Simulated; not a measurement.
# NbP2: element swaps in one structure

The structure type of NbP2 is kept and its elements are changed: Nb → Ta, P → Sb; Nb → Ta. Wanted are volume, gap and formation energy of each.

Program: an electronic-structure code. Level of theory: DFT PBEsol, scalar-relativistic, plane waves, PAW. These are calculated values, not measurements.

2 further runs of the same task are left out: 2 set aside as unsound or not needed.

## 1. The starting structure

The structure is monoclinic, space group C2/m (No. 12). Conventional cell: a = 8.818 Å, b = 3.240 Å, c = 7.495 Å, α = 90.00°, β = 118.94°, γ = 90.00°. Nb (site symmetry m) has 8 P at 2.56 to 2.61 Å as nearest neighbours. Around P (site symmetry m) lie 5 Nb at 2.58 to 2.61 Å. P (site symmetry m) has 1 P at 2.21 Å and 3 Nb at 2.56 Å as nearest neighbours.

As a file:

```cif
data_structure
_symmetry_space_group_name_H-M 'C2/m'
_symmetry_Int_Tables_number 12
_cell_length_a 8.8181
_cell_length_b 3.2404
_cell_length_c 7.4949
_cell_angle_alpha 90.000
_cell_angle_beta 118.935
_cell_angle_gamma 90.000
_cell_volume 187.43
loop_
_atom_site_label
_atom_site_type_symbol
_atom_site_symmetry_multiplicity
_atom_site_Wyckoff_symbol
_atom_site_fract_x
_atom_site_fract_y
_atom_site_fract_z
_atom_site_occupancy
Nb1 Nb 4 i 0.34074 0.50000 0.79995 1
P1 P 4 i 0.09721 0.50000 0.89865 1
P2 P 4 i 0.13438 0.00000 0.52592 1
```

It goes back to an entry of the Materials Project, which need not be the stable form.

It is the result of an earlier relaxation at this level (volume 15.62 Å³/atom; gap on the mesh: none (metal)).

## 2. The substitution Nb → Ta, P → Sb

TaSb2 starts from the relaxed positions of NbP2, with all lengths scaled by 1.122, a guess from tabulated radii.

## 3. Probe: one point at the start (TaSb2)

input.yaml reads:

```yaml
crystal:
  lattice:
    - [4.9461482807, -1.8175626298, 0.0102099976]
    - [4.9461482807, 1.8175626298, 0.0102099976]
    - [-4.0830986541, 0.0, 7.3499511373]
  atoms:
    - { symbol: Ta, position: [0.8407426317, 0.8407426317, 0.799948567] }
    - { symbol: Ta, position: [0.1592573683, 0.1592573683, 0.200051433] }
    - { symbol: Sb, position: [0.5972124218, 0.5972124218, 0.8986468139] }
    - { symbol: Sb, position: [0.4027875782, 0.4027875782, 0.1013531861] }
    - { symbol: Sb, position: [0.1343831097, 0.1343831097, 0.5259152985] }
    - { symbol: Sb, position: [0.8656168903, 0.8656168903, 0.4740847015] }
basis:
  ecutwfc: 420
kpoints:
  mp_grid: { grid: [6, 6, 4] }
hamiltonian:
  xc: pbesol
scf:
  occupations: { method: gaussian, width: 0.1 }
output:
  forces: true
  stress: true
  eigenvalues: true
```

Run with:

```
dft run input.yaml --threads 1 --pin off --max-ram 2560MiB --backend cpu --events-out ev --progress --plain --runs-dir out
```

What it wrote (excerpt; [...] marks lines left out):

```text
Warning: RAYON_NUM_THREADS=1 ignored (pool sized by the plan → 1); use --threads N
[...]
Pseudopotentials: kind: paw
Pseudopotential: Ta, paw, valence charge 13, recommended cutoff 420 eV (normal), Ta.paw
Pseudopotential: Sb, paw, valence charge 15, recommended cutoff 420 eV (normal), Sb.paw
Functional definition: PBEsol
[...]
Crystal: 6 atoms, lattice volume = 132.303 Å³
Basis set: ecut = 420 eV, 2579 PW (Γ), exchange–correlation on 72×72×120 points (8 copies of the dense FFT grid, shifted against one another)
Bands: 52, of which v1, the nominal top of the filled ones, is band 43 counted from 1 (42 counted from 0)
Symmetry: 4 space group operations
Space group: C2/m (ITA 12), of the structure as read, at distance tolerance 5.1e-5 Å
[...]
SCF converged after 7 iterations
Free energy (F): -45245.891727 eV
[...]
E sigma→0 (E₀):  -45245.889538 eV
Entropy (-TS):   -0.004378 eV (-0.730 meV/atom)
Fermi energy:    14.806655 eV
[...]
--- Forces (eV/Å), atoms counted from 1 ---
  atom   1  Ta     0.26962791    -0.00000000     0.59404982
  atom   2  Ta    -0.26962791     0.00000000    -0.59404982
  atom   3  Sb     0.08217682    -0.00000000    -0.34616618
  atom   4  Sb    -0.08217682     0.00000000     0.34616618
  atom   5  Sb     3.50304754    -0.00000000     0.85386408
  atom   6  Sb    -3.50304754     0.00000000    -0.85386408
[...]
--- Stress (GPa, compression-positive) ---
       13.681023      -0.000000       0.511593
       -0.000000      -2.322642      -0.000000
        0.511593      -0.000000      -4.763713
  P = ⅓ Tr σ = 2.1982 GPa (21.982 kbar)
--- Band table (eV; the first three rows and the last of 47) ---
[...]
```

It took 17 s on 1 thread of Arm Neoverse V2, shared host; peak memory 0.53 GiB.

Read-out: pressure 2.2 GPa, largest force 3.61 eV/Å, gap on this mesh none (metal). Stress or forces are large, so a loose relaxation on a coarse mesh comes first.

(Continued in part 2 of 4.)
